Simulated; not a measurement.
# HfH2F2: from a guess to a relaxed structure

Where does this trial cell of HfH2F2 go when cell and atoms are let free?

Computed with an electronic-structure code (DFT PBE, scalar-relativistic, plane waves, PAW, unless a step's input says otherwise).

## (1) The structure to begin with

It takes space group Immm (No. 71, orthorhombic). The conventional cell has a = 2.711 Å, b = 4.300 Å, c = 9.116 Å, α = 90.00°, β = 90.00°, γ = 90.00°. Around Hf (site symmetry mmm) lie 4 F at 1.81 Å. H (site symmetry mm2) has 4 F at 2.19 to 2.20 Å as nearest neighbours. F (site symmetry mm2) has 2 Hf at 1.81 Å as nearest neighbours.

Structure file:

```cif
data_structure
_symmetry_space_group_name_H-M 'Immm'
_symmetry_Int_Tables_number 71
_cell_length_a 2.7114
_cell_length_b 4.3002
_cell_length_c 9.1162
_cell_angle_alpha 90.000
_cell_angle_beta 90.000
_cell_angle_gamma 90.000
_cell_volume 106.29
loop_
_atom_site_label
_atom_site_type_symbol
_atom_site_symmetry_multiplicity
_atom_site_Wyckoff_symbol
_atom_site_fract_x
_atom_site_fract_y
_atom_site_fract_z
_atom_site_occupancy
Hf1 Hf 2 a 0.00000 0.00000 0.00000 1
H1 H 4 i 0.50000 0.50000 0.82114 1
F1 F 4 j 0.00000 0.50000 0.63078 1
```

The cell is invented: species swapped into a database cell of Na2NiO2 (Immm, No. 71), with H on the Na sites, Hf on the Ni sites and F on the O sites. Its size is a rough estimate.

## (2) A first look at the guess

File input.yaml:

```yaml
crystal:
  lattice:
    - [-1.35572463, 2.1500797, 4.55809998]
    - [1.35572463, -2.1500797, 4.55809998]
    - [1.35572463, 2.1500797, -4.55809998]
  atoms:
    - { symbol: Hf, position: [0.0, 0.0, 0.0] }
    - { symbol: H, position: [0.32114199, 0.32114199, 0.0] }
    - { symbol: H, position: [0.67885801, 0.67885801, 0.0] }
    - { symbol: F, position: [0.13078399, 0.63078399, 0.5] }
    - { symbol: F, position: [0.86921601, 0.36921601, 0.5] }
basis:
  ecutwfc: 420
kpoints:
  mp_grid: { grid: [8, 8, 8] }
hamiltonian:
  xc: pbe
scf:
  occupations: { method: gaussian, width: 0.1 }
  lower_state_search: "off"
output:
  forces: true
  stress: true
  eigenvalues: true
```

On the command line:

```
dft run input.yaml --threads 1 --pin off --max-ram 2560MiB --backend cpu --events-out ev --progress --plain --runs-dir out
```

Log, cut to the lines that bear on the results:

```text
Warning: RAYON_NUM_THREADS=1 ignored (pool sized by the plan → 1); use --threads N
[...]
Pseudopotentials: kind: paw
Pseudopotential: Hf, paw, valence charge 26, recommended cutoff 420 eV (normal), Hf.paw
Pseudopotential: H, paw, valence charge 1, recommended cutoff 420 eV (normal), H.paw
Pseudopotential: F, paw, valence charge 7, recommended cutoff 420 eV (normal), F.paw
Functional definition: PBE
[...]
Crystal: 5 atoms, lattice volume = 53.146 Å³
Basis set: ecut = 420 eV, 1049 PW (Γ), FFT grids on a1+a3, a2+a3, a3, exchange–correlation on 60×40×72 points (8 copies of the dense FFT grid, shifted against one another)
Bands: 26, of which v1, the nominal top of the filled ones, is band 21 counted from 1 (20 counted from 0)
[...]
SCF converged after 8 iterations
Free energy (F): -17363.320280 eV
[...]
E sigma→0 (E₀):  -17363.316093 eV
Entropy (-TS):   -0.008375 eV (-1.675 meV/atom)
Fermi energy:    10.837719 eV
[...]
--- Forces (eV/Å), atoms counted from 1 ---
  atom   1  Hf     0.00000000     0.00000000     0.00000000
  atom   2  H      0.00000000     0.00000000     1.65520376
  atom   3  H      0.00000000     0.00000000    -1.65520376
  atom   4  F      0.00000000     0.00000000     8.15356384
  atom   5  F      0.00000000     0.00000000    -8.15356384
[...]
--- Stress (GPa, compression-positive) ---
      122.847663       0.000000       0.000000
        0.000000       3.296258       0.000000
        0.000000       0.000000      64.992181
  P = ⅓ Tr σ = 63.7120 GPa (637.120 kbar)
--- Band table (eV; the first three rows and the last of 95) ---
[... band rows left out ...]
[...]
```

It took 7.9 s on 1 thread of Arm Neoverse V1, shared host; peak memory 0.38 GiB.

From the probe: pressure 63.7 GPa, largest force 8.15 eV/Å, gap on this mesh none (metal). A cheap, loose relaxation comes first.

## (3) Rough relaxation on the coarse mesh

input.yaml: that of step 2 with these lines changed.

```diff
@@ -24 +24,6 @@
   eigenvalues: true
+relax:
+  adjacent_minimum: "off"
+  f_tol: 0.04
+  max_steps: 70
+  cell: { stress_tol: 0.4 }
```

On the command line:

```
dft run input.yaml --threads 1 --pin off --max-ram 2560MiB --backend cpu --events-out ev --progress --plain --runs-dir out
```

Log:

```text
Warning: RAYON_NUM_THREADS=1 ignored (pool sized by the plan → 1); use --threads N
basis.fft_grid_basis auto: the FFT boxes are laid along the combinations [[1, 0, 1], [0, 1, 1], [0, 0, 1]] of the cell's own vectors, 4.300, 2.711 and 5.219 Å long. The dense box has 30×20×36 points. Along the cell's own vectors, as sized, it would have 36×36×36, 2.16 times as many. Of the 8 symmetry operations that the crystal satisfies within crystal.symmetry.tolerance (time reversal apart; of a slab, those that keep its plane) the dense box along the cell's own vectors carries 8, and the one as laid loses 6 of those. basis.fft_grid_basis: typed keeps the cell's own vectors: state it where this run's energies or levels are differenced outside the engine with another run's, or held beside a run that keeps those vectors.
Engine: dft, aarch64-unknown-linux-gnu
[... 5 set-up lines as earlier in the session ...]
  parameter kappa = 0.804
  parameter beta = 0.06672455060314922
  exchange = pbe_x(kappa = kappa, mu = beta*pi^2/3)
  correlation = pbe_c(beta = beta)
Crystal: 5 atoms, lattice volume = 53.146 Å³
Basis set: ecut = 420 eV, 1049 PW (Γ), FFT grids on a1+a3, a2+a3, a3, exchange–correlation on 60×40×72 points (8 copies of the dense FFT grid, shifted against one another)
Bands: 26, of which v1, the nominal top of the filled ones, is band 21 counted from 1 (20 counted from 0)
Symmetry: 8 space group operations
Space group: Immm (ITA 71), of the structure as read, at distance tolerance 3.8e-5 Å
k-points: 95 of 512
Non-local potential: Hf, projectors of the file, l = 0: 3, l = 1: 2, l = 2: 2, l = 3: 3
Non-local potential: H, projectors of the file, l = 0: 2, l = 1: 1
Non-local potential: F, projectors of the file, l = 0: 2, l = 1: 2, l = 2: 1
PAW form: soft (Blöchl's): semilocal exchange-correlation on the pseudo side does not see the compensation charge
PAW one-centre angular grid: Hf, 590 points (default); XC on 64 Gauss nodes
PAW one-centre angular grid: H, 110 points (default); XC on 64 Gauss nodes
PAW one-centre angular grid: F, 110 points (default); XC on 64 Gauss nodes
Initial density: superposition of atomic densities (neutral atoms: chi_scale 0, normalization atom), corrected by the library's trained network
Initial wavefunctions: pseudopotential atomic-orbital guess
Functional: x = pbe(κ = 0.804, μ = 0.2195149727645171), c = pbe(β = 0.06672455060314922)
SCF iter   1: F=—  HF=-17363.335947 eV  |F-HF|=—  |Δ(HF+E_count)|=         —  Δρ=1.55e-2  dr2=1.57e-1  ethr=1.77e-3  ⟨swp⟩=5.5  Hψ=10199  notcnv=0
preconditioner: auto → LDOS  [metal: Δε(μ)=0.083 eV  Ē_g=15.403 eV  σ=0.100 eV  W_gap=0.41  n_scr=14 (ndim 8)  ℏωp=29.7 eV  f_vac=0.020  D(μ)=1.22/eV (n_scr^D=6)  β→1.0]
SCF iter   2: F=—  HF=-17363.326423 eV  |F-HF|=—  |Δ(HF+E_count)|=   9.52e-3  Δρ=8.29e-3  dr2=3.83e-2  ethr=3.73e-4  ⟨swp⟩=2.3  Hψ=5420  notcnv=0  defer=50
preconditioner: auto → Kerker (q_TF=auto, 2.623 Å⁻¹)  [metal: Δε(μ)=0.019 eV  Ē_g=15.346 eV  σ=0.100 eV  W_gap=0.10  n_scr=14 (ndim 8)  ℏωp=29.7 eV  f_vac=0.010  D(μ)=1.71/eV (n_scr^D=6)  β→0.5]
SCF iter   3: F=—  HF=-17363.319577 eV  |F-HF|=—  |Δ(HF+E_count)|=   6.85e-3  Δρ=2.13e-3  dr2=1.83e-3  ethr=9.11e-5  ⟨swp⟩=2.4  Hψ=3850  notcnv=0  defer=50
SCF iter   4: F=—  HF=-17363.320320 eV  |F-HF|=—  |Δ(HF+E_count)|=   7.43e-4  Δρ=8.27e-4  dr2=2.38e-4  ethr=4.36e-6  ⟨swp⟩=2.1  Hψ=4162  notcnv=0  defer=50
SCF iter   5: F=—  HF=-17363.320326 eV  |F-HF|=—  |Δ(HF+E_count)|=   5.77e-6  Δρ=3.23e-4  dr2=6.84e-5  ethr=5.67e-7  ⟨swp⟩=2.0  Hψ=4420  notcnv=0  defer=50
SCF iter   6: F=—  HF=-17363.320278 eV  |F-HF|=—  |Δ(HF+E_count)|=   4.82e-5  Δρ=1.20e-4  dr2=1.28e-5  ethr=1.63e-7  ⟨swp⟩=3.0  Hψ=4368  notcnv=0  defer=50
SCF iter   7: F=—  HF=-17363.320281 eV  |F-HF|=—  |Δ(HF+E_count)|=   2.64e-6  Δρ=3.12e-5  dr2=8.69e-7  ethr=3.04e-8  ⟨swp⟩=2.4  Hψ=4268  notcnv=0  defer=50
SCF iter   8: F=-17363.320280 eV  HF=-17363.320280 eV  |F-HF|=1.84e-8  |Δ(HF+E_count)|=   7.72e-8  Δρ=9.09e-6  dr2=4.91e-8  ethr=2.38e-10  ⟨swp⟩=6.2  Hψ=11750  notcnv=0
SCF 1 converged in 8 iterations: F = -17363.320280 eV  dr2 = 4.91e-8
relax step   1: F+E_penalty+E_count = -17363.32028045 eV  Δ(F+E_penalty+E_count) = +0.000e0 eV  max|allowed force component| = 8.154e0 eV/Å  Δτ_max = 0.0000 Å  P = +63.712 GPa  Ω = 53.146 Å³  (8 SCF iters, dr2 threshold 1.00e-7 eV, accepted)
[... from here on, the SCF cycles and remarks between the steps are left out, and one step in 2 is shown ...]
relax step   2: F+E_penalty+E_count = -17365.84012075 eV  Δ(F+E_penalty+E_count) = -2.520e0 eV  max|allowed force component| = 3.395e0 eV/Å  Δτ_max = 0.0628 Å  P = +29.465 GPa  Ω = 56.687 Å³  energy of the carried Pulay correction = -1.510e-2 eV  (7 SCF iters, dr2 threshold 5.00e-7 eV, accepted)
relax step   4: F+E_penalty+E_count = -17367.91479489 eV  Δ(F+E_penalty+E_count) = -6.948e-1 eV  max|allowed force component| = 1.025e0 eV/Å  Δτ_max = 0.1949 Å  P = +3.026 GPa  Ω = 60.046 Å³  energy of the carried Pulay correction = -2.855e-2 eV  (8 SCF iters, dr2 threshold 5.00e-7 eV, accepted)
relax step   6: F+E_penalty+E_count = -17368.88675121 eV  Δ(F+E_penalty+E_count) = -4.852e-1 eV  max|allowed force component| = 7.940e-1 eV/Å  Δτ_max = 0.1958 Å  P = -3.873 GPa  Ω = 56.987 Å³  energy of the carried Pulay correction = -1.633e-2 eV  (8 SCF iters, dr2 threshold 5.00e-7 eV, accepted)
relax step   8: F+E_penalty+E_count = -17370.00926839 eV  Δ(F+E_penalty+E_count) = -5.953e-1 eV  max|allowed force component| = 7.166e-1 eV/Å  Δτ_max = 0.1949 Å  P = -0.401 GPa  Ω = 51.738 Å³  energy of the carried Pulay correction = +6.284e-3 eV  (9 SCF iters, dr2 threshold 5.00e-7 eV, accepted)
relax step  10: F+E_penalty+E_count = -17370.06452485 eV  Δ(F+E_penalty+E_count) = -5.526e-2 eV  max|allowed force component| = 7.772e-1 eV/Å  Δτ_max = 0.0377 Å  P = +2.249 GPa  Ω = 52.676 Å³  energy of the carried Pulay correction = +2.082e-3 eV  (11 SCF iters, accepted)
relax step  12: F+E_penalty+E_count = -17370.12251184 eV  Δ(F+E_penalty+E_count) = -3.721e-2 eV  max|allowed force component| = 1.493e-1 eV/Å  Δτ_max = 0.0173 Å  P = +0.786 GPa  Ω = 55.452 Å³  energy of the carried Pulay correction = -9.945e-3 eV  (7 SCF iters, dr2 threshold 5.00e-7 eV, accepted)
relax step  14: F+E_penalty+E_count = -17370.18455307 eV  Δ(F+E_penalty+E_count) = -4.330e-2 eV  max|allowed force component| = 7.549e-1 eV/Å  Δτ_max = 0.0254 Å  P = -0.033 GPa  Ω = 59.091 Å³  energy of the carried Pulay correction = -2.481e-2 eV  (7 SCF iters, dr2 threshold 5.00e-7 eV, accepted)
relax step  16: F+E_penalty+E_count = -17370.27883241 eV  Δ(F+E_penalty+E_count) = -5.817e-2 eV  max|allowed force component| = 3.456e-1 eV/Å  Δτ_max = 0.0676 Å  P = +1.094 GPa  Ω = 58.668 Å³  energy of the carried Pulay correction = -2.313e-2 eV  (8 SCF iters, dr2 threshold 5.00e-7 eV, accepted)
relax step  18: F+E_penalty+E_count = -17370.34389797 eV  Δ(F+E_penalty+E_count) = -3.726e-2 eV  max|allowed force component| = 8.930e-2 eV/Å  Δτ_max = 0.0790 Å  P = +0.444 GPa  Ω = 55.170 Å³  energy of the carried Pulay correction = -8.752e-3 eV  (8 SCF iters, dr2 threshold 5.00e-7 eV, accepted)
relax step  20: F+E_penalty+E_count = -17370.34555583 eV  Δ(F+E_penalty+E_count) = -1.248e-3 eV  max|allowed force component| = 3.682e-3 eV/Å  Δτ_max = 0.0067 Å  P = +0.008 GPa  Ω = 54.963 Å³  energy of the carried Pulay correction = -7.871e-3 eV  (6 SCF iters, dr2 threshold 5.00e-7 eV, accepted)
relax step  22: F+E_penalty+E_count = -17370.52097836 eV  Δ(F+E_penalty+E_count) = -4.309e-2 eV  max|allowed force component| = 4.845e-1 eV/Å  Δτ_max = 0.0132 Å  P = -0.014 GPa  Ω = 58.299 Å³  energy of the carried Pulay correction = -1.448e-2 eV  (8 SCF iters, dr2 threshold 5.00e-7 eV, accepted)
relax step  24: F+E_penalty+E_count = -17370.55209365 eV  Δ(F+E_penalty+E_count) = +1.707e-2 eV  max|allowed force component| = 3.997e-2 eV/Å  Δτ_max = 0.0599 Å  P = -0.319 GPa  Ω = 63.539 Å³  energy of the carried Pulay correction = -5.113e-2 eV  (8 SCF iters, dr2 threshold 5.00e-7 eV, accepted)
relax step  26: F+E_penalty+E_count = -17370.56349103 eV  Δ(F+E_penalty+E_count) = -4.625e-4 eV  max|allowed force component| = 6.252e-3 eV/Å  Δτ_max = 0.0031 Å  P = -0.006 GPa  Ω = 62.377 Å³  energy of the carried Pulay correction = -4.254e-2 eV  (5 SCF iters, dr2 threshold 2.09e-7 eV, accepted)
relax step  28: F+E_penalty+E_count = -17370.64981487 eV  Δ(F+E_penalty+E_count) = -1.410e-2 eV  max|allowed force component| = 2.654e-2 eV/Å  Δτ_max = 0.0127 Å  P = +0.841 GPa  Ω = 64.283 Å³  energy of the carried Pulay correction = -6.553e-3 eV  (7 SCF iters, dr2 threshold 5.00e-7 eV, accepted)
relax step  30: F+E_penalty+E_count = -17370.63914879 eV  Δ(F+E_penalty+E_count) = +9.997e-3 eV  max|allowed force component| = 3.650e-3 eV/Å  Δτ_max = 0.0205 Å  P = -0.043 GPa  Ω = 69.748 Å³  energy of the carried Pulay correction = -3.615e-2 eV  (7 SCF iters, dr2 threshold 4.63e-7 eV, accepted)
relax step  32: F+E_penalty+E_count = -17370.69318781 eV  Δ(F+E_penalty+E_count) = -2.640e-3 eV  max|allowed force component| = 6.263e-2 eV/Å  Δτ_max = 0.0153 Å  P = +0.115 GPa  Ω = 72.174 Å³  energy of the carried Pulay correction = -7.674e-3 eV  (8 SCF iters, dr2 threshold 5.00e-7 eV, accepted)
relax step  34: F+E_penalty+E_count = -17370.67859500 eV  Δ(F+E_penalty+E_count) = +6.784e-3 eV  max|allowed force component| = 1.047e-2 eV/Å  Δτ_max = 0.0121 Å  P = -0.073 GPa  Ω = 77.059 Å³  energy of the carried Pulay correction = -3.068e-2 eV  (10 SCF iters, accepted)
relax step  36: F+E_penalty+E_count = -17370.71804359 eV  Δ(F+E_penalty+E_count) = +1.531e-3 eV  max|allowed force component| = 4.631e-2 eV/Å  Δτ_max = 0.0326 Å  P = +0.434 GPa  Ω = 80.630 Å³  energy of the carried Pulay correction = -1.082e-2 eV  (8 SCF iters, dr2 threshold 5.00e-7 eV, accepted)
relax step  38: F+E_penalty+E_count = -17370.70718025 eV  Δ(F+E_penalty+E_count) = -4.259e-3 eV  max|allowed force component| = 9.643e-3 eV/Å  Δτ_max = 0.0013 Å  P = +0.023 GPa  Ω = 83.996 Å³  energy of the carried Pulay correction = -2.504e-2 eV  (7 SCF iters, dr2 threshold 4.02e-7 eV, accepted)
relax step  40: F+E_penalty+E_count = -17370.73547737 eV  Δ(F+E_penalty+E_count) = +3.430e-3 eV  max|allowed force component| = 2.693e-2 eV/Å  Δτ_max = 0.0288 Å  P = +0.240 GPa  Ω = 87.812 Å³  energy of the carried Pulay correction = -1.045e-2 eV  (9 SCF iters, dr2 threshold 5.00e-7 eV, accepted)
relax step  42: F+E_penalty+E_count = -17370.75532031 eV  Δ(F+E_penalty+E_count) = -3.324e-2 eV  max|allowed force component| = 7.891e-3 eV/Å  Δτ_max = 0.0000 Å  P = +0.178 GPa  Ω = 91.865 Å³  stress off target by 4.45e-1 GPa  SCF on the basis re-selected at this cell (its energy is not comparable with the rows above)  (9 SCF iters)
relax step  44: F+E_penalty+E_count = -17370.73885625 eV  Δ(F+E_penalty+E_count) = +1.243e-2 eV  max|allowed force component| = 1.352e-2 eV/Å  Δτ_max = 0.0220 Å  P = -0.006 GPa  Ω = 99.900 Å³  energy of the carried Pulay correction = -2.392e-2 eV  (11 SCF iters, accepted)
relax step  45: F+E_penalty+E_count = -17370.76897103 eV  Δ(F+E_penalty+E_count) = -3.011e-2 eV  max|allowed force component| = 1.613e-2 eV/Å  Δτ_max = 0.0000 Å  P = +0.153 GPa  Ω = 99.900 Å³  stress off target by 3.46e-1 GPa  SCF on the basis re-selected at this cell (its energy is not comparable with the rows above)  (8 SCF iters)
[... 1 line left out ...]
SCF converged after 8 iterations
Free energy (F): -17370.768971 eV
Harris-Foulkes:  -17370.768971 eV  (|F-HF|=5.17e-10)
Internal energy: -17370.740765 eV  (E = F + TS)
E sigma→0 (E₀):  -17370.754868 eV
Entropy (-TS):   -0.028206 eV (-5.641 meV/atom)
Fermi energy:    3.705918 eV
--- Per-component energies (eV) ---
  E_band       = -550.267043
  E_kinetic    = 860.679643
  E_local      = -12023.240884  (includes V_loc(G=0)·N_el)
  E_nonlocal   = -1094.303675
  E_hartree    = 5452.332194
  E_xc         = -474.717021
  E_vxc        = -489.930732  (∫ρ·V_xc dr)
  E_paw        = -7328.536913  (= ΣΔE_a)
  E_vpaw       = 1291.866133  (= ΣTr[D̂ρ^β])
  E_aug_tail   = 0.001619  (compensation charges beyond the density's cutoff)
  E_ewald      = -2762.955728
  E_smearing   = -0.028206  (= −TS)
  E_closure    = 0.000000  (closes the sum)
  Σ components = -17370.768971   (vs F -17370.768971, Δ=0.00e0)
--- Forces (eV/Å), atoms counted from 1 ---
  atom   1  Hf     0.00000000     0.00000000     0.00000000
  atom   2  H      0.00000000     0.00000000    -0.00722555
  atom   3  H      0.00000000     0.00000000     0.00722555
  atom   4  F      0.00000000     0.00000000     0.01612921
  atom   5  F      0.00000000     0.00000000    -0.01612921
  max |Σ_I F_I| component: 6.94e-18 eV/Å
--- Stress (GPa, compression-positive) ---
       -0.001787       0.000000       0.000000
        0.000000       0.346048       0.000000
        0.000000       0.000000       0.116068
  P = ⅓ Tr σ = 0.1534 GPa (1.534 kbar)
--- Band table (eV; the first three rows and the last of 95) ---
[... 4 lines left out ...]
--- Relaxed structure (38 steps of the walk, 37 accepted, 7 SCFs on fresh bases) ---
  F+E_penalty+E_count = -17370.76897103 eV   max|allowed force component| = 1.613e-2 eV/Å   (the final SCF, on the basis selected at the relaxed cell)
  cell:  # Å, volume = 99.9003 Å³
    - [-1.4103265706075252, 3.823734002899342, 4.6312643428595175]
    - [1.4103265706075252, -3.823734002899342, 4.6312643428595175]
    - [1.4103265706075252, 3.823734002899342, -4.6312643428595175]
  atoms:
    - { symbol: Hf, position: [1.8172713705567397e-18, 1.8172713705567397e-18, -5.109625652680992e-35] }
    - { symbol: H, position: [0.45949732781907465, 0.45949732781907465, -9.67814206314538e-35] }
    - { symbol: H, position: [0.5405026721809254, 0.5405026721809254, 6.435990185033364e-35] }
    - { symbol: F, position: [0.1716500495891908, 0.6716500495891908, 0.5] }
    - { symbol: F, position: [0.8283499504108092, 0.32834995041080917, 0.49999999999999994] }
```

It took 8.1 min on 1 thread of Arm Neoverse V1, shared host; peak memory 0.5 GiB.

Step by step:

| step | energy from step 1 (eV/cell) | largest force component (eV/Å) | pressure (GPa) | volume (Å³) |
| --- | --- | --- | --- | --- |
| 1 | 0.0000 | 8.1536 | 63.71 | 53.15 |
| 2 | -2.5198 | 3.3948 | 29.46 | 56.69 |
| 3 | -3.8997 | 1.4663 | 11.25 | 59.53 |
| 4 | -4.5945 | 1.0251 | 3.03 | 60.05 |
| 5 | -5.0813 | 0.8200 | -1.31 | 59.19 |
| 6 | -5.5665 | 0.7940 | -3.87 | 56.99 |
| 7 | -6.0937 | 1.1103 | -3.72 | 53.91 |
| 8 | -6.6890 | 0.7166 | -0.40 | 51.74 |
| 9 | -2.7511 | 35.8075 | 17.35 | 52.19 |
| 10 | -6.7442 | 0.7772 | 2.25 | 52.68 |
| 11 | -6.7650 | 0.6909 | 2.10 | 53.55 |
| 12 | -6.8022 | 0.1493 | 0.79 | 55.45 |
| 13 | -6.8210 | 0.6573 | 0.52 | 57.41 |
| 14 | -6.8643 | 0.7549 | -0.03 | 59.09 |
| 15 | -6.9004 | 0.8694 | -0.28 | 60.29 |
| 16 | -6.9586 | 0.3456 | 1.09 | 58.67 |
| 17 | -6.9864 | 0.3761 | 0.07 | 57.67 |
| 18 | -7.0236 | 0.0893 | 0.44 | 55.17 |
| 19 | -7.0240 | 0.0506 | -0.19 | 55.21 |
| 20 | -7.0253 | 0.0037 | 0.01 | 54.96 |
| 21 | -7.1576 | 0.0151 | 2.63 | 54.96 |
| 22 | -7.2007 | 0.4845 | -0.01 | 58.30 |
| 23 | -7.2489 | 0.2169 | 0.55 | 60.45 |
| 24 | -7.2318 | 0.0400 | -0.32 | 63.54 |
| 25 | -7.2427 | 0.0578 | 0.05 | 62.42 |
| 26 | -7.2432 | 0.0063 | -0.01 | 62.38 |
| 27 | -7.3154 | 0.0008 | 0.98 | 62.38 |
| 28 | -7.3295 | 0.0265 | 0.84 | 64.28 |
| 29 | -7.3289 | 0.0131 | 0.24 | 67.97 |
| 30 | -7.3189 | 0.0037 | -0.04 | 69.75 |
| 31 | -7.3703 | 0.0057 | 0.45 | 69.75 |
| 32 | -7.3729 | 0.0626 | 0.12 | 72.17 |
| 33 | -7.3651 | 0.0124 | 0.09 | 75.78 |
| 34 | -7.3583 | 0.0105 | -0.07 | 77.06 |
| 35 | -7.3993 | 0.0087 | 0.22 | 77.06 |
| 36 | -7.3978 | 0.0463 | 0.43 | 80.63 |
| 37 | -7.3826 | 0.0609 | -0.26 | 84.75 |
| 38 | -7.3869 | 0.0096 | 0.02 | 84.00 |
| 39 | -7.4186 | 0.0117 | 0.22 | 84.00 |
| 40 | -7.4152 | 0.0269 | 0.24 | 87.81 |
| 41 | -7.4018 | 0.0098 | -0.02 | 91.86 |
| 42 | -7.4350 | 0.0079 | 0.18 | 91.86 |
| 43 | -7.4310 | 0.0127 | 0.13 | 95.91 |
| 44 | -7.4186 | 0.0135 | -0.01 | 99.90 |
| 45 | -7.4487 | 0.0161 | 0.15 | 99.90 |

Step 1 is the start. Steps 21, 27, 31, 35, 39, 42, 45 each repeat the geometry before them on a plane-wave basis chosen anew, so the energy can jump there without any move. Step 9 was tried and not accepted. The walk judges its steps with a correction for the finite basis (Pulay term) that this column leaves out, so accepted steps can climb here and lower ones be refused.

Lengths and angles in the start's conventional setting:

|  | before | after | change |
| --- | --- | --- | --- |
| a (Å) | 2.711 | 2.821 | +4.0 % |
| b (Å) | 4.300 | 7.647 | +77.8 % |
| c (Å) | 9.116 | 9.263 | +1.6 % |
| volume (Å³/atom) | 10.63 | 19.98 | +88.0 % |
| shortest distance (Å) | 1.805 | 0.750 | -58.4 % |
| space group (0.01 Å) | Immm | Immm | same |

The end holds layers, chains or molecules that no bond joins, and this functional has no dispersion term, so the space between them comes out too large.

The run keeps the 8 symmetry operations of the start, so it could not have lowered the symmetry.

(Part 1 of 3 ends here.)
